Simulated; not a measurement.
# C2H5ClF2Si: a spread of methods and bases

How do the results and run time of C2H5ClF2Si respond when the settings are drawn wide?

Method: the settings change from run to run; program: unnamed code, Gaussian basis.

### Step 1. The geometry

The geometry comes from an earlier relaxation with PBE0-D4 in a triple-zeta def2 set; it is a stationary point, not always the lowest conformer.

11 atoms, charge 0, spin multiplicity 1.

Atoms are counted from 1 here; the program's logs count them from 0.

Bond lengths: C1–C2 1.529 Å, C1–H7 1.092 Å, C1–H8 1.092 Å, C1–H9 1.092 Å, C2–Si3 1.839 Å, C2–H10 1.095 Å, C2–H11 1.095 Å, Si3–F4 1.584 Å, Si3–F5 1.584 Å, Si3–Cl6 2.030 Å. Angles: C2–C1–H7 111.4°, C2–C1–H8 110.8°, C2–C1–H9 111.4°, H7–C1–H8 107.7°, H7–C1–H9 107.6°, H8–C1–H9 107.7°, C1–C2–Si3 113.5°, C1–C2–H10 111.0°, C1–C2–H11 111.0°, Si3–C2–H10 107.5°, Si3–C2–H11 107.5°, H10–C2–H11 106.0°, C2–Si3–F4 111.0°, C2–Si3–F5 111.0°, C2–Si3–Cl6 112.6°, F4–Si3–F5 106.2°, F4–Si3–Cl6 107.8°, F5–Si3–Cl6 107.8°.

### Step 2. wB97X-V/cc-pVTZ-DK

Options: the search for lower states set to full.

The input, in.yaml:

```yaml
crystal:
  periodic: [false, false, false]
  atoms:
    - {symbol: C, position_ang: [0.335612, -0.977561, -1.037821]}
    - {symbol: C, position_ang: [0.703033, 0.000616, 0.078846]}
    - {symbol: Si, position_ang: [-0.753967, 0.824695, 0.840908]}
    - {symbol: F, position_ang: [-1.751601, -0.240285, 1.456106]}
    - {symbol: F, position_ang: [-1.581382, 1.631021, -0.242217]}
    - {symbol: Cl, position_ang: [-0.236795, 2.118098, 2.317898]}
    - {symbol: H, position_ang: [-0.190734, -0.474679, -1.851701]}
    - {symbol: H, position_ang: [1.230724, -1.440283, -1.458062]}
    - {symbol: H, position_ang: [-0.310043, -1.778022, -0.670769]}
    - {symbol: H, position_ang: [1.369496, 0.786368, -0.292216]}
    - {symbol: H, position_ang: [1.250956, -0.506966, 0.879727]}
basis:
  gaussian: {orbitals: cc-pVTZ-DK}
hamiltonian: {xc: {name: wB97X-V}}
scf: {lower_state_search: full}
```

Run with:

```bash
> dft run in.yaml --threads 4 --pin off --events-out ev --progress --plain --max-ram 10444MiB
```

The program printed:

```text
Functional definition: wB97X-V
  name "wB97X-V"
  cite "Mardirossian & Head-Gordon, Phys. Chem. Chem. Phys. 16, 9904 (2014) doi:10.1039/C3CP54374A"
  cite "Becke, J. Chem. Phys. 107, 8554 (1997) doi:10.1063/1.475007"
  cite "Vydrov & Van Voorhis, J. Chem. Phys. 133, 244103 (2010) doi:10.1063/1.3521275"
  parameter omega = 0.3/bohr
  parameter cx = 0.167
  parameter cx1 = 0.603
  parameter cx2 = 1.194
  parameter css0 = 0.556
  parameter css1 = -0.257
  parameter cos0 = 1.219
  parameter cos1 = -1.850
  parameter b = 6.0
  parameter c = 0.01
  exchange = spin_sum(e_x_unif_sr(omega)*poly(b97_u_x, 1 - cx, cx1, cx2)) + cx*exact_x_sr(omega) + exact_x_lr(omega)
  correlation = spin_sum(e_c_pw_same_spin*poly(b97_u_same, css0, css1))
      + integral(e_c_pw_opposite_spin*poly(b97_u_opposite, cos0, cos1)) + vv10(b, c)
1497 factors; their error is unknown
328 factors; integrals over basis functions are off by at most 2.9e-5 eV
mean field evaluation 1: about -28049.4763 eV, gradient 5.3e1 eV
mean field evaluation 2: about -28050.7470 eV, gradient 5.0e1 eV
mean field evaluation 4: about -28054.3120 eV, gradient 1.8e0 eV
mean field evaluation 8: about -28054.3296 eV, gradient 7.0e-2 eV
mean field evaluation 16: about -28054.3709 eV, gradient 4.6e-5 eV
mean field -28054.37088031 eV, -1030.9791139160 hartree, gradient 4.6e-5 eV, S^2 0.000000; 0 other end points of the search recorded, 0 dependent functions left out
reference -28054.37087842 eV, -1030.9791138464 hartree; 33, 33 occupied and 225, 225 virtual orbitals, 1497 factors
Total energy: -28054.37087842 eV, -1030.9791138464 hartree
Relativity: scalar
```

Run time: 11 s. Hardware: 4 threads of Arm Neoverse V1, shared host; peak memory 0.75 GiB.

### Step 3. CCSD/def2-mTZVP

Edit in.yaml of step 2 so:

```diff
@@ -15,4 +15,4 @@
 basis:
-  gaussian: {orbitals: cc-pVTZ-DK}
-hamiltonian: {xc: {name: wB97X-V}}
-scf: {lower_state_search: full}
+  gaussian: {orbitals: def2-mTZVP}
+hamiltonian: {xc: {name: HF}}
+correlation: {method: ccsd}
```

Launched as before.

The program printed:

```text
Functional definition: HF
  name "HF"
  cite "Fock, Z. Phys. 61, 126 (1930) doi:10.1007/BF01340294"
  parent pbe
  exchange = exact_x
  correlation = 0
1192 factors; integrals over basis functions are off by at most 1.1e-3 eV
mean field evaluation 1: about -27922.7120 eV, gradient 4.3e1 eV
mean field evaluation 2: about -27922.8345 eV, gradient 4.4e1 eV
mean field evaluation 4: about -27926.5090 eV, gradient 3.5e0 eV
mean field evaluation 8: about -27926.5469 eV, gradient 1.9e-1 eV
mean field evaluation 16: about -27925.5620 eV, gradient 2.4e1 eV
mean field -27926.54705512 eV, -1026.2816749822 hartree, gradient 1.6e-6 eV, S^2 0.000000; 0 other end points of the search recorded, 0 dependent functions left out
14 core orbitals not correlated: weight in the atoms' cores, before any rotation towards them, 1.000 or more for the frozen orbitals, at most 0.000 for the correlated occupied ones
reference -27926.54705512 eV, -1026.2816749822 hartree; 19, 19 occupied and 102, 102 virtual orbitals, 1192 factors
second order -24.08901173 eV of doubles, -0.00000000 eV of singles
cycle   1  -24.42723621 eV  change   -3.4e-1 eV  update   1.1e-1
cycle   2  -24.99154463 eV  change   -5.6e-1 eV  update   3.0e-2
cycle   3  -25.12231616 eV  change   -1.3e-1 eV  update   1.4e-2
cycle   4  -25.12016188 eV  change    2.2e-3 eV  update   2.6e-3
cycle   5  -25.12012734 eV  change    3.5e-5 eV  update   9.6e-4
cycle   6  -25.12051467 eV  change   -3.9e-4 eV  update   2.5e-4
cycle   7  -25.12037501 eV  change    1.4e-4 eV  update   8.1e-5
cycle   8  -25.12034138 eV  change    3.4e-5 eV  update   2.2e-5
Total energy: -27951.66739650 eV, -1027.2048305007 hartree
```

Run time: 7.5 s. Hardware: 4 threads of Arm Neoverse V1, shared host; peak memory 0.91 GiB.

T1 0.011.

### Step 4. B2PLYP/def2-mTZVP

Options: the search for lower states set to light.

Edit in.yaml of step 3 so:

```diff
@@ -16,3 +16,3 @@
   gaussian: {orbitals: def2-mTZVP}
-hamiltonian: {xc: {name: HF}}
-correlation: {method: ccsd}
+hamiltonian: {xc: {name: B2PLYP}}
+scf: {lower_state_search: light}
```

Same command.

The program printed:

```text
Functional definition: B2PLYP
  name "B2PLYP"
  cite "Grimme, J. Chem. Phys. 124, 034108 (2006) doi:10.1063/1.2148954"
  cite "Becke, Phys. Rev. A 38, 3098 (1988) doi:10.1103/PhysRevA.38.3098"
  cite "Lee, Yang & Parr, Phys. Rev. B 37, 785 (1988) doi:10.1103/PhysRevB.37.785"
  parameter a = 0.53
  parameter c = 0.27
  exchange = (1 - a)*b88_x + a*exact_x
  correlation = (1 - c)*lyp_c + c*(mp2_os + mp2_ss)
1192 factors; integrals over basis functions are off by at most 1.1e-3 eV
mean field evaluation 1: about -27970.5272 eV, gradient 5.8e1 eV
mean field evaluation 2: about -27970.6005 eV, gradient 5.8e1 eV
mean field evaluation 4: about -27976.6198 eV, gradient 4.3e0 eV
mean field evaluation 8: about -27976.6497 eV, gradient 3.0e-1 eV
mean field evaluation 16: about -27976.6499 eV, gradient 6.0e-5 eV
mean field -27976.64992194 eV, -1028.1229213771 hartree, gradient 3.5e-6 eV, S^2 0.000000; 0 other end points of the search recorded, 0 dependent functions left out
14 core orbitals not correlated: weight in the atoms' cores, before any rotation towards them, 1.000 or more for the frozen orbitals, at most 0.000 for the correlated occupied ones
reference -27976.65010294 eV, -1028.1229280286 hartree; 19, 19 occupied and 102, 102 virtual orbitals, 1192 factors
second order -29.33055915 eV of doubles, -0.00000000 eV of singles
Total energy: -27984.56935391 eV, -1028.4139551338 hartree
```

It took 2.6 s on 4 threads of Arm Neoverse V1, shared host.

### Step 5. wPBEh/pcseg-2

Options: the search for lower states set to off.

Edit in.yaml of step 4 so:

```diff
@@ -15,4 +15,4 @@
 basis:
-  gaussian: {orbitals: def2-mTZVP}
-hamiltonian: {xc: {name: B2PLYP}}
-scf: {lower_state_search: light}
+  gaussian: {orbitals: pcseg-2}
+hamiltonian: {xc: {name: wPBEh}}
+scf: {lower_state_search: off}
```

The command is unchanged.

The program printed:

```text
Functional definition: wPBEh
  name "wPBEh"
  cite "Heyd, Scuseria & Ernzerhof, J. Chem. Phys. 118, 8207 (2003) doi:10.1063/1.1564060"
  cite "Krukau, Vydrov, Izmaylov & Scuseria, J. Chem. Phys. 125, 224106 (2006) doi:10.1063/1.2404663"
  cite "Heyd & Scuseria, J. Chem. Phys. 120, 7274 (2004) doi:10.1063/1.1668634"
  cite "Ernzerhof & Perdew, J. Chem. Phys. 109, 3313 (1998) doi:10.1063/1.476928"
  cite "Perdew, Burke & Ernzerhof, Phys. Rev. Lett. 77, 3865 (1996) doi:10.1103/PhysRevLett.77.3865"
  parent pbe
  parameter a = 0.25
  parameter omega = 0.11/bohr
  exchange = wpbe_x - a*pbe_x_sr(omega) + a*exact_x_sr(omega)
  correlation = pbe_c
these checks for a lower state are left out or cut short: stability, starts, cluster_reference, orbital_swaps, neighbouring_geometries, increment
1458 factors; their error is unknown
100 factors; integrals over basis functions are off by at most 3.1e-7 eV
mean field evaluation 1: about -27975.5276 eV, gradient 7.2e1 eV
mean field evaluation 2: about -27966.6302 eV, gradient 9.5e1 eV
mean field evaluation 4: about -27985.8462 eV, gradient 3.7e0 eV
mean field evaluation 8: about -27985.8807 eV, gradient 5.0e-2 eV
mean field evaluation 16: about -27985.9813 eV, gradient 5.4e-5 eV
mean field -27985.98129731 eV, -1028.4658430968 hartree, gradient 5.8e-6 eV, S^2 0.000000; 0 other end points of the search recorded, 0 dependent functions left out
reference -27985.98134549 eV, -1028.4658448672 hartree; 33, 33 occupied and 225, 225 virtual orbitals, 1458 factors
Total energy: -27985.98134549 eV, -1028.4658448672 hartree
Checks for a lower state left out: stability, starts, cluster_reference, orbital_swaps, neighbouring_geometries, increment
```

Wall time 2.7 s (4 threads of Arm Neoverse V1, shared host); peak memory 0.59 GiB.

### Step 6. CAM-B3LYP/6-31++G**

This run has multiplicity 3, restricted open-shell orbitals, atoms shaken by 0.08 Å, density fitting with cc-pVTZ-jkfit, the search for lower states set to full.

The input, in.yaml:

```yaml
crystal:
  periodic: [false, false, false]
  atoms:
    - {symbol: C, position_ang: [0.300724, -1.132362, -1.054064]}
    - {symbol: C, position_ang: [0.753425, 0.028436, 0.095240]}
    - {symbol: Si, position_ang: [-0.723456, 0.928452, 0.811906]}
    - {symbol: F, position_ang: [-1.813951, -0.335494, 1.460404]}
    - {symbol: F, position_ang: [-1.604399, 1.655422, -0.298028]}
    - {symbol: Cl, position_ang: [-0.211790, 2.062195, 2.329307]}
    - {symbol: H, position_ang: [-0.234436, -0.531614, -1.753497]}
    - {symbol: H, position_ang: [1.263588, -1.515745, -1.351772]}
    - {symbol: H, position_ang: [-0.373335, -1.626905, -0.589289]}
    - {symbol: H, position_ang: [1.498120, 0.829794, -0.395037]}
    - {symbol: H, position_ang: [1.294667, -0.512399, 0.820399]}
basis:
  gaussian: {orbitals: "6-31++G**", fitting: {mean_field: cc-pVTZ-jkfit}}
magnetization: {spin_polarized: false, initial_magnetization: 2}
hamiltonian: {xc: {name: CAM-B3LYP}}
scf: {lower_state_search: full}
```

The command is unchanged.

The program printed:

```text
Functional definition: CAM-B3LYP
  name "CAM-B3LYP"
  cite "Yanai, Tew & Handy, Chem. Phys. Lett. 393, 51 (2004) doi:10.1016/j.cplett.2004.06.011"
  cite "Iikura, Tsuneda, Yanai & Hirao, J. Chem. Phys. 115, 3540 (2001) doi:10.1063/1.1383587"
  cite "Becke, Phys. Rev. A 38, 3098 (1988) doi:10.1103/PhysRevA.38.3098"
  cite "Lee, Yang & Parr, Phys. Rev. B 37, 785 (1988) doi:10.1103/PhysRevB.37.785"
  cite "Vosko, Wilk & Nusair, Can. J. Phys. 58, 1200 (1980) doi:10.1139/p80-159"
  parameter alpha = 0.19
  parameter beta = 0.46
  parameter omega = 0.33/bohr
  parameter ac = 0.81
  # Exact exchange under (alpha + beta erf(omega r))/r, Becke's under what is left of 1/r.
  exchange = (1 - alpha - beta)*b88_x + beta*b88_x_sr(omega) + alpha*exact_x + beta*exact_x_lr(omega)
  correlation = (1 - ac)*vwn5_c + ac*lyp_c
708 factors; integrals over basis functions are off by at most 2.4e-1 eV
708 factors; integrals over basis functions are off by at most 8.9e-4 eV
mean field evaluation 1: about -27961.7029 eV, gradient 8.4e1 eV
mean field evaluation 2: about -27961.7033 eV, gradient 8.4e1 eV
mean field evaluation 4: about -27982.1601 eV, gradient 1.5e1 eV
mean field evaluation 8: about -27983.0693 eV, gradient 8.8e-1 eV
mean field evaluation 16: about -27983.1054 eV, gradient 8.1e-2 eV
mean field evaluation 32: about -27983.1072 eV, gradient 1.9e-4 eV
mean field evaluation 64: about -27982.9745 eV, gradient 1.8e0 eV
mean field evaluation 96: about -27979.9835 eV, gradient 4.8e0 eV
mean field evaluation 128: about -27982.6031 eV, gradient 1.2e0 eV
mean field evaluation 160: about -27899.1635 eV, gradient 2.2e2 eV
mean field evaluation 192: about -27886.3084 eV, gradient 2.0e2 eV
mean field evaluation 224: about -27981.6490 eV, gradient 2.2e1 eV
mean field evaluation 256: about -27856.5040 eV, gradient 2.3e2 eV
mean field evaluation 288: about -27983.1072 eV, gradient 6.9e-5 eV
mean field evaluation 320: about -27983.1072 eV, gradient 9.8e-4 eV
mean field evaluation 352: about -27983.1072 eV, gradient 3.5e-3 eV
mean field evaluation 384: about -27983.1066 eV, gradient 6.8e-2 eV
mean field evaluation 416: about -27983.1013 eV, gradient 2.7e-1 eV
mean field evaluation 448: about -27983.0098 eV, gradient 3.9e0 eV
mean field evaluation 480: about -27933.0378 eV, gradient 1.5e2 eV
mean field evaluation 512: about -27983.1072 eV, gradient 2.6e-5 eV
mean field -27983.10715883 eV, -1028.3602204557 hartree, gradient 6.8e-6 eV, S^2 2.000000; 16 other end points of the search recorded, 0 dependent functions left out
reference -27983.10728705 eV, -1028.3602251677 hartree; 34, 32 occupied and 118, 120 virtual orbitals, 708 factors
Total energy: -27983.10728705 eV, -1028.3602251677 hartree
```

It took 64 s on 4 threads of Arm Neoverse V1, shared host; peak memory 0.86 GiB.

(Continued in part 2 of 2.)
